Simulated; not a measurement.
# Nb3Ir: one candidate structure

Aim: relax Nb3Ir from this start, structure reported for this formula (Pm-3n, No. 223), and see where it ends.

Program: an electronic-structure code. Level of theory: DFT PBE, scalar-relativistic, plane waves, PAW. These are calculated values, not measurements.

## 1. The starting structure

Symmetry: Pm-3n, No. 223, cubic system. Conventional cell: a = 5.134 Å, b = 5.134 Å, c = 5.134 Å, α = 90.00°, β = 90.00°, γ = 90.00°. Nb (site symmetry -4m2) has 2 Nb at 2.57 Å and 4 Ir at 2.87 Å as nearest neighbours. Ir (site symmetry m-3) has 12 Nb at 2.87 Å as nearest neighbours.

As a file:

```
CELL_PARAMETERS angstrom
5.13400 0.00000 0.00000
0.00000 5.13400 0.00000
0.00000 0.00000 5.13400
ATOMIC_POSITIONS crystal
Nb 0.25000 0.00000 0.50000
Nb 0.50000 0.75000 0.00000
Nb 0.75000 0.00000 0.50000
Nb 0.50000 0.25000 0.00000
Nb 0.00000 0.50000 0.75000
Nb 0.00000 0.50000 0.25000
Ir 0.00000 0.00000 0.00000
Ir 0.50000 0.50000 0.50000
```

## 2. A first look at the start

input.yaml reads:

```yaml
crystal:
  lattice:
    - [5.134, 0.0, 0.0]
    - [0.0, 5.134, 0.0]
    - [0.0, 0.0, 5.134]
  atoms:
    - { symbol: Nb, position: [0.25, 0.0, 0.5] }
    - { symbol: Nb, position: [0.5, 0.75, 0.0] }
    - { symbol: Nb, position: [0.75, 0.0, 0.5] }
    - { symbol: Nb, position: [0.5, 0.25, 0.0] }
    - { symbol: Nb, position: [0.0, 0.5, 0.75] }
    - { symbol: Nb, position: [0.0, 0.5, 0.25] }
    - { symbol: Ir, position: [0.0, 0.0, 0.0] }
    - { symbol: Ir, position: [0.5, 0.5, 0.5] }
basis:
  ecutwfc: 420
kpoints:
  mp_grid: { grid: [4, 4, 4] }
hamiltonian:
  xc: pbe
scf:
  occupations: { method: gaussian, width: 0.1 }
  lower_state_search: "off"
output:
  forces: true
  stress: true
  eigenvalues: true
```

Run with:

```sh
dft run input.yaml --threads 1 --pin off --max-ram 2560MiB --backend cpu --events-out ev --progress --plain --runs-dir out
```

Output, shortened:

```text
[...]
SCF converged after 6 iterations
Free energy (F): -51187.888907 eV
[...]
E sigma→0 (E₀):  -51187.872357 eV
Entropy (-TS):   -0.033100 eV (-4.138 meV/atom)
Fermi energy:    19.899705 eV
[...]
--- Forces (eV/Å), atoms counted from 1 ---
  atom   1  Nb     0.00000000    -0.00000000     0.00000000
  atom   2  Nb     0.00000000     0.00000000     0.00000000
  atom   3  Nb     0.00000000     0.00000000     0.00000000
  atom   4  Nb    -0.00000000    -0.00000000     0.00000000
  atom   5  Nb    -0.00000000     0.00000000     0.00000000
  atom   6  Nb    -0.00000000     0.00000000     0.00000000
  atom   7  Ir     0.00000000     0.00000000    -0.00000000
  atom   8  Ir     0.00000000     0.00000000     0.00000000
[...]
--- Stress (GPa, compression-positive) ---
        3.241891      -0.000000       0.000000
       -0.000000       3.241891       0.000000
        0.000000       0.000000       3.241891
  P = ⅓ Tr σ = 3.2419 GPa (32.419 kbar)
--- Band table (eV; the first three rows and the last of 10) ---
[...]
```

Run time: 5.8 s. Hardware: 1 thread of Intel Xeon Platinum 8259CL at 2.50GHz (Skylake/Cascade Lake), shared host; peak memory 0.48 GiB.

Read-out: pressure 3.2 GPa, largest force 0.00 eV/Å, gap on this mesh none (metal). The gap decides the next run's mesh: 8×8×8 points.

(Continued in part 2 of 3.)
